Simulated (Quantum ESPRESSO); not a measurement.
Set up this calculation in Quantum ESPRESSO 7.5, as the native input.

```
Task                : single point
Functional          : PBE
Potentials or basis : SSSP 1.3 efficiency PBE
Cutoff              : 884 eV
Density cutoff      : 10612 eV
k mesh              : 7 × 7 × 8
Occupations         : fermi-dirac, width 0.05 eV
Spin                : collinear spin, ferromagnetic start
Starting moments    : [3.5, 0.0, 5.5] μB
Mixing beta         : 0.3
Most SCF iterations : 120
SCF threshold       : 6e-10 Ry
```

The system is TmMnIn.

```xyz
3
Lattice="4.7483 0.0000 0.0000 -2.3741 4.1121 0.0000 0.0000 0.0000 3.4683" Properties=species:S:1:pos:R:3 pbc="T T T"
Tm    2.3741    1.3707    0.0000
In    0.0000    2.7414    1.7342
Mn    0.0000    0.0000    1.7342
```

The cell comes from a database or a generator and needn't be the stable form of this composition.

These files were run (other wordings do the same):

pw.in

```
&CONTROL
  calculation = 'scf'
  prefix = 'pwscf'
  outdir = './tmp'
  pseudo_dir = './pseudo'
  tprnfor = .true.
  tstress = .true.
  disk_io = 'nowf'
/
&SYSTEM
  ibrav = 0
  nat = 3
  ntyp = 3
  ecutwfc = 65
  ecutrho = 780
  nbnd = 38
  occupations = 'smearing'
  smearing = 'fd'
  degauss = 0.00367493
  nspin = 2
  starting_magnetization(1) = 0.1522
  starting_magnetization(2) = 0
  starting_magnetization(3) = 0.3667
/
&ELECTRONS
  conv_thr = 6d-10
  electron_maxstep = 120
  mixing_beta = 0.3
/
ATOMIC_SPECIES
Tm   168.9342 Tm.paw.z_23.atompaw.wentzcovitch.v1.2.upf
In   114.8180 In.pbe-dn-rrkjus_psl.0.2.2.UPF
Mn    54.9380 mn_pbe_v1.5.uspp.F.UPF
CELL_PARAMETERS angstrom
   4.7482601873    0.0000000000    0.0000000000
  -2.3741300936    4.1121139459    0.0000000000
   0.0000000000    0.0000000000    3.4683160000
ATOMIC_POSITIONS crystal
Tm     0.6666666667    0.3333333333    0.0000000000
In     0.3333333333    0.6666666667    0.5000000000
Mn     0.0000000000    0.0000000000    0.5000000000
K_POINTS automatic
7 7 8 0 0 0
```

Potentials or basis: SSSP 1.3 efficiency PBE.

Command:

```sh
$ OMP_NUM_THREADS=1 pw.x -in pw.in > pw.out
```

Results of the run:

```yaml
Pressure: 1.9 GPa
Band_gap_on_the_k_mesh: none (metal or under the smearing width)
Net_moment: 5.26 μB per cell
Absolute_moment: 5.63 μB per cell
Site_moments: Tm +1.37; In -0.02; Mn +3.76 μB
Valence_electrons_inside_the_program's_atomic_spheres: Tm 21.26; In 10.91; Mn 13.53
```

Caveat: the magnetic or orbital state may not be the lowest; spin-orbit coupling is left out, which moves the levels of the heavy elements; without U or exact exchange the f levels are misplaced, which can close gaps and shift moments and volumes.

Run time: 8.6 min on 1 thread of Arm Neoverse V2, on a shared host, peak memory 1.8 GiB.
